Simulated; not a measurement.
# Ir3Rh: from a guess to a relaxed structure, part 2 of 2

Where does this trial cell of Ir3Rh go when cell and atoms are let free?

DFT PBE, scalar-relativistic, plane waves, PAW.

### 4 Spin check on a coarse mesh

input.yaml

```yaml
crystal:
  lattice:
    - [2.7347010239, 0.0, 0.0]
    - [0.0, 2.7347010239, 0.0]
    - [0.0, 0.0, 7.6895812411]
  atoms:
    - { symbol: Ir, position: [0.0, 0.0, 0.7487759749], spin: 1.0 }
    - { symbol: Ir, position: [0.5, 0.5, 0.5], spin: 1.0 }
    - { symbol: Ir, position: [0.0, 0.0, 0.2512240251], spin: 1.0 }
    - { symbol: Rh, position: [0.5, 0.5, 0.0], spin: 1.0 }
basis:
  ecutwfc: 420
kpoints:
  mp_grid: { grid: [6, 6, 2] }
hamiltonian:
  xc: pbe
scf:
  occupations: { method: gaussian, width: 0.1 }
  lower_state_search: "off"
output:
  forces: true
  stress: true
  eigenvalues: true
  populations: true
magnetization:
  spin_polarized: true
```

On the command line:

```bash
$ dft run input.yaml --threads 1 --pin off --max-ram 2560MiB --backend cpu --events-out ev --progress --plain --runs-dir out
```

Output (excerpt; [...] marks lines left out):

```text
[...]
SCF converged after 16 iterations
Magnetization: -0.0000 μB (34.0000 up, 34.0000 down)
Absolute magnetization: 0.0000 μB (∫|ρ↑−ρ↓|, with the PAW one-centre terms)
Spin contamination: 0.0000 ħ² per cell (⟨S²⟩ above its minimum at these occupations)
Per-site moments (μB) at R_I (Å): [(-1.6883407595303207e-6, 1.122030259993379), (2.935745099748717e-6, 1.1220302599933787), (-1.6883407596171138e-6, 1.1220302599933787), (-7.815262772278972e-7, 1.1275048403484365)]
Free energy (F): -42208.822524 eV
[...]
E sigma→0 (E₀):  -42208.815490 eV
Entropy (-TS):   -0.014067 eV (-3.517 meV/atom)
Fermi energy:    24.088625 eV
[...]
--- Forces (eV/Å), atoms counted from 1 ---
  atom   1  Ir     0.00000000     0.00000000     0.00104725
  atom   2  Ir     0.00000000    -0.00000000     0.00000000
  atom   3  Ir     0.00000000     0.00000000    -0.00104725
  atom   4  Rh     0.00000000     0.00000000     0.00000000
[...]
--- Stress (GPa, compression-positive) ---
       -0.058682       0.000000       0.000000
        0.000000      -0.058682       0.000000
        0.000000       0.000000      -0.052161
  P = ⅓ Tr σ = -0.0565 GPa (-0.565 kbar)
--- Band table (eV; the first three rows and the last of 40) ---
[...]
--- Löwdin populations: 4 sites ---
  site symbol       q [e]    m [muB]
     0     Ir     16.7670    -0.0000
     1     Ir     16.7676     0.0000
     2     Ir     16.7670    -0.0000
     3     Rh     16.9761    -0.0000
  spilling = 0.010622 (of n_electrons = 68.000000)
```

It took 15 s on 1 thread of Intel Xeon at 2.50GHz (Skylake/Cascade Lake), shared host; peak memory 0.4 GiB.

By site:

```tsv
atom	Löwdin electrons
Ir1	16.77
Ir2	16.77
Ir3	16.77
Rh4	16.98
```

The Löwdin counts miss 0.72 of the 68 electrons, which the atomic orbitals do not span, so they are no charges.

The same cell is solved with trial moments on Ir and Rh. The largest site moment that stays is 0.00 μB and the cell's total 0.00 μB. The workflow keeps spin only above 0.25 μB on a site, so the next run goes without spin.

### 5 Full relaxation

The end of the coarse run is made exact in the group found at a tolerance of 0.06 Å and reduced to its primitive cell.

input.yaml

```yaml
crystal:
  lattice:
    - [2.7347010239, 0.0, 0.0]
    - [0.0, 2.7347010239, 0.0]
    - [0.0, 0.0, 7.6895812411]
  atoms:
    - { symbol: Ir, position: [0.0, 0.0, 0.7487759749] }
    - { symbol: Ir, position: [0.5, 0.5, 0.5] }
    - { symbol: Ir, position: [0.0, 0.0, 0.2512240251] }
    - { symbol: Rh, position: [0.5, 0.5, 0.0] }
basis:
  ecutwfc: 420
kpoints:
  mp_grid: { grid: [16, 16, 6] }
hamiltonian:
  xc: pbe
scf:
  occupations: { method: gaussian, width: 0.1 }
output:
  forces: true
  stress: true
  eigenvalues: true
  write_density: true
  write_potential: true
  elf: true
  volumetric_format: npy
relax:
  adjacent_minimum: "off"
  f_tol: 0.01
  max_steps: 80
  cell: { stress_tol: 0.05 }
```

On the command line:

```bash
$ dft run input.yaml --threads 1 --pin off --max-ram 2560MiB --backend cpu --events-out ev --progress --plain --runs-dir out
```

Output (excerpt; [...] marks lines left out):

```text
Warning: RAYON_NUM_THREADS=1 ignored (pool sized by the plan → 1); use --threads N
[...]
[... 4 set-up lines as earlier in the session ...]
[...]
Crystal: 4 atoms, lattice volume = 57.507 Å³
Basis set: ecut = 420 eV, 1149 PW (Γ), exchange–correlation on 40×40×108 points (8 copies of the dense FFT grid, shifted against one another)
Bands: 41, of which v1, the nominal top of the filled ones, is band 34 counted from 1 (33 counted from 0)
[... 1 set-up line as earlier in the session ...]
Space group: P4/mmm (ITA 123), of the structure as read, at distance tolerance 3.9e-5 Å
k-points: 180 of 1536
[...]
  atom   3  Ir     0.00000000     0.00000000     0.00065369
  atom   4  Rh     0.00000000     0.00000000     0.00000000
[...]
--- Stress (GPa, compression-positive) ---
       -0.039628       0.000000       0.000000
        0.000000      -0.039628       0.000000
        0.000000       0.000000      -0.045210
  P = ⅓ Tr σ = -0.0415 GPa (-0.415 kbar)
--- Band table (eV; the first three rows and the last of 180) ---
[...]
--- Relaxed structure (3 steps of the walk, 2 accepted, 1 SCFs on fresh bases) ---
  F+E_penalty+E_count = -42208.86357540 eV   max|allowed force component| = 6.537e-4 eV/Å   (the final SCF, on the basis selected at the relaxed cell)
  cell:  # Å, volume = 57.5386 Å³
    - [2.7296280261604, 3.411270947146237e-35, 0.0]
    - [3.411270947146237e-35, 2.7296280261604, 0.0]
    - [0.0, 0.0, 7.722402118560016]
  atoms:
    - { symbol: Ir, position: [-7.737188866308368e-38, 1.256727927116218e-88, 0.7490214803437325] }
    - { symbol: Ir, position: [0.5, 0.5, 0.5] }
    - { symbol: Ir, position: [-4.298438259060205e-38, 6.28363963558109e-89, 0.2509785196562675] }
    - { symbol: Rh, position: [0.5, 0.5, 0.0] }
```

Run time: 2.8 min. Hardware: 1 thread of Intel Xeon at 2.50GHz (Skylake/Cascade Lake), shared host; peak memory 0.6 GiB.

Step by step:

```csv
step,energy from step 1 (eV/cell),largest force component (eV/Å),pressure (GPa),volume (Å³)
1,0.0000,0.0519,0.17,57.51
2,0.0016,0.0978,-0.28,57.58
3,-0.0016,0.0007,-0.04,57.54
4,-0.0016,0.0007,-0.04,57.54
```

Step 1 is the start. Step 4 repeats the geometry before it on a plane-wave basis chosen anew for that cell, so its energy need not be comparable with the rows above. Step 2 was tried and not accepted.

|  | before | after | change |
| --- | --- | --- | --- |
| a (Å) | 2.735 | 2.730 | -0.2 % |
| b (Å) | 2.735 | 2.730 | -0.2 % |
| c (Å) | 7.690 | 7.722 | +0.4 % |
| volume (Å³/atom) | 14.38 | 14.38 | +0.1 % |
| shortest distance (Å) | 2.720 | 2.725 | +0.2 % |
| space group (0.01 Å) | P4/mmm | P4/mmm | same |

Forces and stress were held to the start's 16 operations: a distortion of lower symmetry was not tested.

Density in a lattice plane of the grid's cell (edges 2.73 and 7.72 Å, at 0.500 of the third edge), which holds Ir and Rh.

Ten even steps from '0' (0.17 e/Å³) to '9' (15.09 e/Å³):
```
00146410
00001000
00000000
00000000
00000000
00000000
00000000
00011100
00135310
00255520
00135310
00011100
00000000
00000000
00000000
00000000
00000000
00001000
00146410
00269620
```
Columns run along the first of these edges and rows up along the second, over one cell in 8 and 20 even steps from the bottom left corner. Atoms in the plane (fractional): Ir at (0.50, 0.50), Rh at (0.50, 0.00).

ELF in the same plane.

Ten even steps from '0' (0.15) to '9' (0.77):
```
11489841
21146411
22100012
32100012
32100012
22110112
22211122
21246421
21487841
32672762
21487841
21246421
22211122
22110112
32100012
32100012
22100012
21146411
11489841
11699961
```
Columns run along the first of these edges and rows up along the second, over one cell in 8 and 20 even steps from the bottom left corner. Atoms in the plane (fractional): Ir at (0.50, 0.50), Rh at (0.50, 0.00).

Both are smooth fields of the valence electrons: close to the nuclei they are not physical.

### 6 Outcome

What follows sums up all 2 parts. Changes of volume or cell count from the first structure of part 1.

```
                              quantity                                                                      value
symmetry at the end (tolerance 0.05 Å)                                               space group P4/mmm (No. 123)
                     conventional cell  a = 2.730 Å, b = 2.730 Å, c = 7.722 Å, α = 90.00°, β = 90.00°, γ = 90.00°
                                volume                                                              14.38 Å³/atom
              energy over the elements                                                              -0.01 eV/atom
                       gap on the mesh                                                               none (metal)
```

The space group P4/mmm (No. 123) is kept, and the volume per atom grows by 2.4 % from the first guess. The formation energy of this structure is too near zero to say whether it is bound against the elements. No finished test with a distortion of lower symmetry is shown, so the end may be a saddle point. Spin-orbit coupling is left out for Ir. Other magnetic orders were not searched.
